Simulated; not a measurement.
# CHGeO (doublet): correlated methods under varied settings at a displaced geometry (v1), part 2 of 2

Gaussian basis; the settings change from run to run. Earlier steps stand in the parts before.

### 8 CISD/cc-pVDZ

Input file in.yaml:

```yaml
crystal:
  periodic: [false, false, false]
  atoms:
    - {symbol: C, position_ang: [-0.032995, -0.040464, 2.953700]}
    - {symbol: O, position_ang: [-0.033828, -0.009548, 1.817544]}
    - {symbol: Ge, position_ang: [0.014136, -0.012112, -0.880279]}
    - {symbol: H, position_ang: [-0.088641, 1.506572, -0.607353]}
basis:
  gaussian: {orbitals: cc-pVDZ}
magnetization: {spin_polarized: false, initial_magnetization: 1}
correlation: {active_space: {ras: {orbitals: [7, 1, 36], electrons: 15, max_holes: 2, max_particles: 2}, fixed_orbitals: true}}
scf: {lower_state_search: full}
output: {forces: true}
```

On the command line:

```
dft run in.yaml --threads 1 --pin off --events-out ev --progress --plain --max-ram 2393MiB
```

Standard output:

```text
Functional definition: HF
  name "HF"
  cite "Fock, Z. Phys. 61, 126 (1930) doi:10.1007/BF01340294"
  parent pbe
  exchange = exact_x
  correlation = 0
635 factors; integrals over basis functions are off by at most 1.2e-3 eV
mean field evaluation 1: about -59553.7696 eV, gradient 2.2e1 eV
mean field evaluation 2: about -59553.8355 eV, gradient 2.2e1 eV
mean field evaluation 4: about -59555.0587 eV, gradient 2.5e0 eV
mean field evaluation 8: about -59555.0821 eV, gradient 6.0e-2 eV
mean field evaluation 16: about -59555.0311 eV, gradient 9.1e-1 eV
mean field evaluation 32: about -59554.6140 eV, gradient 8.5e-1 eV
mean field evaluation 64: about -59555.0800 eV, gradient 4.3e-1 eV
mean field evaluation 96: about -59555.0819 eV, gradient 2.0e-1 eV
mean field -59555.08212509 eV, -2188.6089002124 hartree, gradient 7.0e-6 eV, S^2 0.750000; 9 other end points of the search recorded, 0 dependent functions left out
reference -59555.08212509 eV, -2188.6089002124 hartree; 24, 23 occupied and 36, 37 virtual orbitals, 635 factors
state -59564.37239266 eV, -2188.9503112486 hartree
the calculation of the forces begins
Total energy: -59564.37239266 eV, -2188.9503112486 hartree
Atom 0 at    -0.032995    -0.040464     2.953700 Å, force    -0.001756     0.012216    -0.485030 eV/Å
Atom 1 at    -0.033828    -0.009548     1.817544 Å, force     0.000161    -0.008807     0.597648 eV/Å
Atom 2 at     0.014136    -0.012112    -0.880279 Å, force     0.052137    -0.748270    -0.251610 eV/Å
Atom 3 at    -0.088641     1.506572    -0.607353 Å, force    -0.050543     0.744860     0.138992 eV/Å
Dipole moment:    -0.003646     0.017863     0.160978 e Å
```

It took 27 s on 1 thread of Arm Neoverse N1, shared host; peak memory 0.27 GiB.

From the report: 164,852 determinants.

### 9 CASCI(9,5)/STO-3G

Input file in.yaml:

```yaml
crystal:
  periodic: [false, false, false]
  atoms:
    - {symbol: C, position_ang: [-0.032995, -0.040464, 2.953700]}
    - {symbol: O, position_ang: [-0.033828, -0.009548, 1.817544]}
    - {symbol: Ge, position_ang: [0.014136, -0.012112, -0.880279]}
    - {symbol: H, position_ang: [-0.088641, 1.506572, -0.607353]}
basis:
  gaussian: {orbitals: STO-3G}
magnetization: {spin_polarized: false, initial_magnetization: 1}
correlation: {active_space: {window: {electrons: 9, orbitals: 5}, fixed_orbitals: true}}
```

Same command.

Standard output:

```text
Functional definition: HF
  name "HF"
  cite "Fock, Z. Phys. 61, 126 (1930) doi:10.1007/BF01340294"
  parent pbe
  exchange = exact_x
  correlation = 0
327 factors; integrals over basis functions are off by at most 3.0e-5 eV
mean field evaluation 1: about -58869.8226 eV, gradient 1.5e1 eV
mean field evaluation 2: about -58869.8451 eV, gradient 1.5e1 eV
mean field evaluation 4: about -58870.5776 eV, gradient 1.0e0 eV
mean field evaluation 8: about -58870.5842 eV, gradient 4.9e-5 eV
mean field evaluation 16: about -58870.5440 eV, gradient 3.9e-1 eV
mean field -58870.58421665 eV, -2163.4540660467 hartree, gradient 1.8e-6 eV, S^2 0.750000; 4 other end points of the search recorded, 0 dependent functions left out
reference -58870.58421665 eV, -2163.4540660467 hartree; 24, 23 occupied and 5, 6 virtual orbitals, 327 factors
state -58870.58421665 eV, -2163.4540660467 hartree
Total energy: -58870.58421665 eV, -2163.4540660467 hartree
```

It took 0.54 s on 1 thread of Arm Neoverse N1, shared host.

From the report: 5 determinants; active occupations 2.00, 2.00, 2.00, 2.00, 1.00. With so small a space the active step adds no correlation: the energy is the mean field's.

### 10 MP2 on ROHF/cc-pVDZ

in.yaml, as its differences from that of step 9:

```diff
@@ -8,4 +8,6 @@
 basis:
-  gaussian: {orbitals: STO-3G}
+  gaussian: {orbitals: cc-pVDZ, fitting: {mean_field: def2-universal-jkfit}}
 magnetization: {spin_polarized: false, initial_magnetization: 1}
-correlation: {active_space: {window: {electrons: 9, orbitals: 5}, fixed_orbitals: true}}
+correlation: {method: mp2, electrons: outside_noble_gas}
+scf: {lower_state_search: full}
+output: {forces: true}
```

Same command.

Standard output:

```text
Functional definition: HF
  name "HF"
  cite "Fock, Z. Phys. 61, 126 (1930) doi:10.1007/BF01340294"
  parent pbe
  exchange = exact_x
  correlation = 0
436 factors; integrals over basis functions are off by at most 3.9e-1 eV
mean field evaluation 1: about -59553.8410 eV, gradient 2.2e1 eV
mean field evaluation 2: about -59554.5383 eV, gradient 1.7e1 eV
mean field evaluation 4: about -59555.0778 eV, gradient 3.0e-1 eV
mean field evaluation 8: about -59554.7643 eV, gradient 1.6e0 eV
mean field evaluation 16: about -59555.0492 eV, gradient 2.2e0 eV
mean field evaluation 32: about -59555.0540 eV, gradient 1.5e0 eV
mean field evaluation 64: about -59555.0781 eV, gradient 7.5e-4 eV
mean field -59555.07812028 eV, -2188.6087530386 hartree, gradient 2.0e-6 eV, S^2 0.750000; 9 other end points of the search recorded, 0 dependent functions left out
mean field evaluation 96: about -59554.9229 eV, gradient 2.0e0 eV
16 core orbitals not correlated: weight in the atoms' cores, before any rotation towards them, 1.000 or more for the frozen orbitals, at most 0.000 for the correlated occupied ones
reference -59555.07812028 eV, -2188.6087530386 hartree; 8, 7 occupied and 36, 37 virtual orbitals, 436 factors
second order -9.58741229 eV of doubles, -0.05530628 eV of singles
the calculation of the forces begins
Total energy: -59564.72083885 eV, -2188.9631164098 hartree
Atom 0 at    -0.032995    -0.040464     2.953700 Å, force    -0.000627    -0.040311     1.457188 eV/Å
Atom 1 at    -0.033828    -0.009548     1.817544 Å, force    -0.000255     0.044994    -1.382859 eV/Å
Atom 2 at     0.014136    -0.012112    -0.880279 Å, force     0.053028    -0.772537    -0.220020 eV/Å
Atom 3 at    -0.088641     1.506572    -0.607353 Å, force    -0.052146     0.767854     0.145691 eV/Å
Dipole moment:    -0.003851     0.024023     0.094002 e Å
```

It took 8.5 s on 1 thread of Arm Neoverse N1, shared host.

### 11 All runs side by side

Where basis and cores are those of an earlier UCCSDT(Q)/cc-pVDZ run (-59565.8884 eV), and the records show the same count of frozen orbitals and kind of state, the miss against it is given; a blank cell means that this couldn't be shown.

```csv
level,correlated,functions,energy (eV),from UCCSDT(Q) (meV),time
HF (ROHF)/STO-3G,,29,-58870.6032,,0.69 s
CCSD(T) on ROHF/cc-pVDZ,outside noble gas,60,-59565.8300,58.3,17 s
BCCD(T) on UHF/cc-pVDZ,outside noble gas,60,-59565.8363,52.1,4.8 s
BCCD(T) on ROHF/cc-pVDZ,outside noble gas,60,-59565.8333,55.0,11 s
CCSD(T)/def2-SVP (on r2SCAN orbitals),outside noble gas,65,-59556.4438,,43 s
BCCD(T)/cc-pVDZ (on PBE0 orbitals),outside noble gas,60,-59565.6814,207.0,33 s
CISD/cc-pVDZ,outside noble gas,60,-59564.3724,1516.0,27 s
"CASCI(9,5)/STO-3G",,29,-58870.5842,,0.54 s
MP2 on ROHF/cc-pVDZ,outside noble gas,60,-59564.7208,1167.5,8.5 s
```

### 12 Outcome

What follows sums up all 2 parts.

| quantity | value |
| --- | --- |
| runs | 9 |
| quickest | CASCI(9,5)/STO-3G, 0.54 s |
| slowest | CCSD(T)/def2-SVP (on r2SCAN orbitals), 43 s |

Total energies in different bases, with other cores or another treatment of relativity can't be set against each other. «valence» and «outside noble gas» are the program's key words; the logs give how many orbitals each freezes, and for Ga to Kr the 3d shell needn't follow the word's plain sense. CCSD(T)/def2-SVP (on r2SCAN orbitals) took 79 times as long as CASCI(9,5)/STO-3G; the jobs differ in more than the method. Among the correlated runs with a miss given, it spans +52 to +1516 meV. Cores frozen from Kohn-Sham orbitals shift the total energy.
